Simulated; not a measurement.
# HfO2: symmetry broken, then relaxed

The task, for HfO2: break the symmetry and see whether a relaxation comes back.

Computed with an electronic-structure code (DFT PBE, scalar-relativistic, plane waves, PAW, unless a step's input says otherwise).

1 further run of the same task is left out (set aside as unsound or not needed).

### Step 1. The system as given

It takes space group Fm-3m (No. 225, cubic). Conventional cell: a = 5.098 Å, b = 5.098 Å, c = 5.098 Å, α = 90.00°, β = 90.00°, γ = 90.00°. Hf (site symmetry m-3m) has 8 O at 2.21 Å as nearest neighbours. Around O (site symmetry -43m) lie 4 Hf at 2.21 Å.

Structure file:

```
CELL_PARAMETERS angstrom
0.00000 2.54881 2.54881
2.54881 0.00000 2.54881
2.54881 2.54881 0.00000
ATOMIC_POSITIONS crystal
Hf 0.00000 0.00000 0.00000
O 0.25000 0.25000 0.25000
O 0.75000 0.75000 0.75000
```

It is the result of an earlier relaxation at this level (volume 11.04 Å³/atom; gap on the mesh: 3.75 eV).

### Step 2. Zero of energy

The reference gives a free energy of -16861.4101 eV, pressure 0.00 GPa, largest force 0.000 eV/Å and gap on the mesh 3.75 eV. It was computed beforehand with the settings of the runs below.

### Step 3. Breaking the symmetry

All atoms moved at random, sigma 0.1 Å a component, cell strained at random, sigma 0.1. Displacements in the unstrained cell, with the mean shift removed:

| atom | ux (Å) | uy (Å) | uz (Å) |
| --- | --- | --- | --- |
| Hf1 | 0.178 | 0.018 | 0.001 |
| O2 | -0.090 | -0.050 | 0.036 |
| O3 | -0.088 | 0.032 | -0.037 |

Strain (xx, yy, zz, yz, xz, xy; engineering shear): (-0.0307, 0.0494, -0.0190, -0.0560, -0.0323, -0.2577).

### Step 4. The disturbed cell, one point

Contents of input.yaml:

```yaml
crystal:
  lattice:
    - [-0.3695923119, 2.6034343709, 2.4290314223]
    - [2.4292290497, -0.3997390825, 2.4591781928]
    - [2.1420597797, 2.3464118715, -0.1125698125]
  atoms:
    - { symbol: Hf, position: [-0.0312777339, 0.0316053508, 0.0383522574] }
    - { symbol: O, position: [0.264961184, 0.2491519512, 0.2155139977] }
    - { symbol: O, position: [0.7663165499, 0.719242698, 0.7461337449] }
basis:
  ecutwfc: 420
kpoints:
  mp_grid: { grid: [8, 8, 8] }
hamiltonian:
  xc: pbe
scf:
  occupations: { method: gaussian, width: 0.05 }
output:
  forces: true
  stress: true
  eigenvalues: true
  write_density: true
  write_potential: true
  elf: true
  volumetric_format: npy
```

The run is started by

```console
$ dft run input.yaml --threads 1 --pin off --max-ram 2560MiB --backend cpu --events-out ev --progress --plain --runs-dir out
```

What it wrote:

```text
Warning: RAYON_NUM_THREADS=1 ignored (pool sized by the plan → 1); use --threads N
Engine: dft, aarch64-unknown-linux-gnu
Pseudopotentials: kind: paw
Pseudopotential: Hf, paw, valence charge 26, recommended cutoff 420 eV (normal), Hf.paw
Pseudopotential: O, paw, valence charge 6, recommended cutoff 420 eV (normal), O.paw
Functional definition: PBE
  parameter kappa = 0.804
  parameter beta = 0.06672455060314922
  exchange = pbe_x(kappa = kappa, mu = beta*pi^2/3)
  correlation = pbe_c(beta = beta)
Crystal: 3 atoms, lattice volume = 32.467 Å³
Basis set: ecut = 420 eV, 625 PW (Γ), exchange–correlation on 48×48×48 points (8 copies of the dense FFT grid, shifted against one another)
Bands: 23, of which v1, the nominal top of the filled ones, is band 19 counted from 1 (18 counted from 0)
Symmetry: 1 space group operations
Space group: P1 (ITA 1), of the structure as read, at distance tolerance 3.2e-5 Å
k-points: 260 of 512 (time reversal used)
Non-local potential: Hf, projectors of the file, l = 0: 3, l = 1: 2, l = 2: 2, l = 3: 3
Non-local potential: O, projectors of the file, l = 0: 2, l = 1: 2, l = 2: 1
PAW form: soft (Blöchl's): semilocal exchange-correlation on the pseudo side does not see the compensation charge
PAW one-centre angular grid: Hf, 590 points (default); XC on 64 Gauss nodes
PAW one-centre angular grid: O, 110 points (default); XC on 64 Gauss nodes
Initial density: superposition of atomic densities (neutral atoms: chi_scale 0, normalization atom), corrected by the library's trained network
Initial wavefunctions: pseudopotential atomic-orbital guess
Functional: x = pbe(κ = 0.804, μ = 0.2195149727645171), c = pbe(β = 0.06672455060314922)
SCF iter   1: F=—  HF=-16860.252740 eV  |F-HF|=—  |Δ(HF+E_count)|=         —  Δρ=3.67e-3  dr2=2.58e-3  ethr=1.77e-3  ⟨swp⟩=5.1  Hψ=22206  notcnv=0
preconditioner: auto → none  [insulator: Δε(μ)=3.618 eV  Ē_g=18.073 eV  σ=0.050 eV  W_gap=1.00  n_scr=14 (ndim 8)  ℏωp=39.1 eV  f_vac=0.056  D(μ)=0.00/eV (n_scr^D=0)  ε∞_Penn≈5.7]
SCF iter   2: F=—  HF=-16860.253251 eV  |F-HF|=—  |Δ(HF+E_count)|=   5.11e-4  Δρ=1.86e-3  dr2=5.19e-4  ethr=6.79e-6  ⟨swp⟩=2.1  Hψ=12950  notcnv=0
SCF iter   3: F=—  HF=-16860.253494 eV  |F-HF|=—  |Δ(HF+E_count)|=   2.43e-4  Δρ=1.00e-3  dr2=2.07e-4  ethr=1.37e-6  ⟨swp⟩=2.0  Hψ=9880  notcnv=0
SCF iter   4: F=—  HF=-16860.253541 eV  |F-HF|=—  |Δ(HF+E_count)|=   4.74e-5  Δρ=2.93e-4  dr2=1.92e-5  ethr=5.45e-7  ⟨swp⟩=2.0  Hψ=9830  notcnv=0
SCF iter   5: F=—  HF=-16860.253551 eV  |F-HF|=—  |Δ(HF+E_count)|=   9.63e-6  Δρ=1.37e-4  dr2=4.77e-6  ethr=5.05e-8  ⟨swp⟩=2.0  Hψ=9905  notcnv=0
SCF iter   6: F=—  HF=-16860.253551 eV  |F-HF|=—  |Δ(HF+E_count)|=   2.97e-8  Δρ=3.89e-5  dr2=2.45e-7  ethr=1.25e-8  ⟨swp⟩=2.0  Hψ=9702  notcnv=0
SCF iter   7: F=-16860.253551 eV  HF=-16860.253551 eV  |F-HF|=2.99e-8  |Δ(HF+E_count)|=   2.52e-7  Δρ=1.23e-5  dr2=1.77e-8  ethr=2.63e-10  ⟨swp⟩=9.3  Hψ=44490  notcnv=0
SCF 1 converged in 7 iterations: F = -16860.253551 eV  dr2 = 1.77e-8
SCF converged after 7 iterations
Free energy (F): -16860.253551 eV
Harris-Foulkes:  -16860.253551 eV  (|F-HF|=2.99e-8)
Internal energy: -16860.253551 eV  (E = F + TS)
E sigma→0 (E₀):  -16860.253551 eV
Fermi energy:    17.970108 eV
--- Per-component energies (eV) ---
  E_band       = 57.839634
  E_kinetic    = 778.942518
  E_local      = -5853.882722  (includes V_loc(G=0)·N_el)
  E_nonlocal   = -1145.754445
  E_hartree    = 2692.272818
  E_xc         = -449.388721
  E_vxc        = -456.960908  (∫ρ·V_xc dr)
  E_paw        = -7244.903289  (= ΣΔE_a)
  E_vpaw       = 1350.944816  (= ΣTr[D̂ρ^β])
  E_aug_tail   = 0.004994  (compensation charges beyond the density's cutoff)
  E_ewald      = -5637.544706
  E_smearing   = -0.000000  (= −TS)
  E_closure    = -0.000000  (closes the sum)
  Σ components = -16860.253551   (vs F -16860.253551, Δ=0.00e0)
--- Forces (eV/Å), atoms counted from 1 ---
  atom   1  Hf    -1.89033002    -3.03307553    -1.91345004
  atom   2  O      1.97996294     3.39078329     2.78680367
  atom   3  O     -0.08969325    -0.35771632    -0.87338280
  max |Σ_I F_I| component: 6.03e-5 eV/Å
--- Stress (GPa, compression-positive) ---
       32.677219      26.013173      13.426891
       26.013175      10.690991      17.909768
       13.426891      17.909768      34.440227
  P = ⅓ Tr σ = 25.9361 GPa (259.361 kbar)
--- Band table (eV; the first three rows and the last of 260) ---
  k-point 0: bands = ["-44.7022", "-13.5266", "-13.3833", "-13.2647", "-2.8073", "0.0347", "5.4510", "5.4594", "5.4868", "5.5034", "5.5463", "5.5667", "5.7189", "10.4678", "10.5834", "11.2196", "14.6583", "15.2707", "15.5094", "19.8568", "20.6538", "22.5177", "24.7541"]
  k-point 1: bands = ["-44.6977", "-13.5414", "-13.4071", "-13.3504", "-2.5674", "-0.1099", "5.4522", "5.4642", "5.4883", "5.5023", "5.5438", "5.5570", "5.6862", "10.4893", "10.8383", "11.6178", "14.1728", "15.0131", "15.3383", "20.1190", "21.0445", "22.7423", "24.4552"]
  k-point 2: bands = ["-44.6865", "-13.7237", "-13.4795", "-13.3781", "-2.0600", "-0.3526", "5.4530", "5.4671", "5.4897", "5.5103", "5.5377", "5.5461", "5.6278", "10.7482", "11.2500", "12.4388", "13.3927", "14.3925", "14.9947", "20.5149", "21.6067", "22.9491", "24.4202"]
  k-point 259: bands = ["-44.6650", "-14.2030", "-13.4662", "-13.4392", "-1.6563", "-0.0194", "5.4601", "5.4708", "5.4810", "5.4923", "5.5309", "5.5616", "5.5874", "11.6481", "11.9768", "12.1345", "13.2981", "13.7606", "14.4222", "20.8149", "22.4096", "22.8514", "23.8601"]
```

Wall time 24 s (1 thread of Arm Neoverse V2, shared host); peak memory 0.44 GiB.

Density in a lattice plane of the grid's cell (edges 3.58 and 3.18 Å, at 0.032 of the third edge), which holds Hf.

Values in e/Å³, 10 rows by 12 columns:
```
17.21 13.73  5.44  1.31  0.27  0.20  0.20  0.22  0.25  0.68  2.91 10.11
 4.23  4.71  2.73  0.89  0.22  0.16  0.19  0.25  0.29  0.32  0.56  1.92
 0.67  0.90  0.75  0.38  0.17  0.14  0.17  0.27  0.35  0.36  0.31  0.39
 0.25  0.31  0.34  0.28  0.19  0.14  0.15  0.23  0.33  0.37  0.32  0.26
 0.27  0.36  0.47  0.46  0.33  0.21  0.15  0.18  0.26  0.33  0.33  0.28
 0.38  0.47  0.74  0.90  0.74  0.42  0.23  0.19  0.29  0.52  0.68  0.54
 1.57  0.78  0.85  1.24  1.22  0.75  0.37  0.28  0.51  1.67  3.21  3.04
 8.78  3.04  0.95  1.03  1.19  0.87  0.48  0.35  0.76  3.87 10.28 13.34
24.72 10.87  2.31  0.81  0.70  0.61  0.42  0.32  0.63  4.19 14.59 26.60
31.95 18.85  5.18  1.08  0.36  0.32  0.27  0.24  0.34  2.15  9.54 24.89
```
Columns run along the first of these edges and rows up along the second, over one cell in 12 and 10 even steps from the bottom left corner. Atoms in the plane (fractional): Hf at (0.97, 0.04).

ELF in the same plane.

Ten even steps from ' ' (0.05) to '@' (0.85):
```
@@@@@@@@@@**--..    ....          ..--**%%@@@@@@
@@@@@@@@@@**==..                    ..--**%%@@@@
%%@@@@%%%%**--..        ......::::......::==**%%
****####**==::..        ..::--------::....::--++
::--------::..          ..--====++++==::......::
  ........              ..--==++++++++==::..    
        ......          ..::--==++++++==--::..  
  ....::------::::..      ..::--========--::....
..::--==++******++--::..      ..::::::::::......
..::==++####%%####**==::..            ..        
  ..--++##%%%%%%%%##**==::..        ..........  
....::==##%%%%@@%%%%##**==..      ::--========::
==--::--++##%%@@@@%%%%##++::..  ..--++########**
%%**==----**##%%@@%%%%##**--..  ::==##%%@@@@@@@@
@@%%**==::==++##%%%%%%##++--..  ::++##@@@@@@@@@@
@@@@%%**--::--++**####**++--..  ..++##@@@@@@@@@@
@@@@@@%%**--::::==++++==--::..  ..==##@@@@@@@@@@
@@@@@@@@%%++::....::::::....      ::++%%@@@@@@@@
```
Columns run along the first of these edges and rows up along the second, over one cell in 24 and 18 even steps from the bottom left corner. Atoms in the plane (fractional): Hf at (0.97, 0.04).

Both are smooth fields of the valence electrons: close to the nuclei they are not physical.

Maxima of ELF outside the ion cores: 0.84 in the shell around O, 0.6 Å from O; 0.84 beside O, off the lines to its neighbours, 0.6 Å from O.

### Step 5. A further run, with the input changed

input.yaml: that of step 4 with these lines changed.

```diff
@@ -15,11 +15,12 @@
   xc: pbe
+  pseudopotentials: { kind: nc }
 scf:
   occupations: { method: gaussian, width: 0.05 }
+  max_iter: 100
 output:
   forces: true
+  eigenvalues: true
   stress: true
-  eigenvalues: true
-  write_density: true
-  write_potential: true
-  elf: true
-  volumetric_format: npy
+magnetization:
+  spin_polarized: true
+  spin_orbit: true
```

The run is started by

```console
$ dft run input.yaml --threads 1 --pin off --max-ram 2560MiB --backend cpu --events-out ev --progress --plain --runs-dir out
```

What it wrote:

```text
Error: 2 input errors — fix all and re-run
  1. inconsistent input (magnetization.spin_orbit, magnetization.noncollinear): true requires noncollinear: true — spin–orbit coupling acts on 2-spinor wavefunctions; set both flags
  2. inconsistent input (magnetization.spin_orbit, hamiltonian.pseudopotentials.kind): true requires a fully-relativistic hamiltonian.pseudopotentials.kind (nc_fr or paw_fr), or kind: all_electron without datasets and paw, which then solves Dirac's equation on LAPW. paw_fr resolves this project's PAW files (source: dft) by j as it reads them
```

Wall time 0.02 s (1 thread of Arm Neoverse V2, shared host); peak memory 0.031 GiB.

### Step 6. Diagnosis

The run ended at the input check. The line that matters: «2 input errors — fix all and re-run 1. inconsistent input (magnetization.spin_orbit, magnetization.noncollinear): true requires noncollinear: true — spin–orbit coupling acts on 2-spinor wavefunctions; set both flags»

Look at the input: magnetization.spin_orbit is true. The potentials chosen hold no spin-orbit term, or the run isn't non-collinear.

The cure: delete magnetization.spin_orbit (the default then holds).

(Part 1 of 2 ends here.)
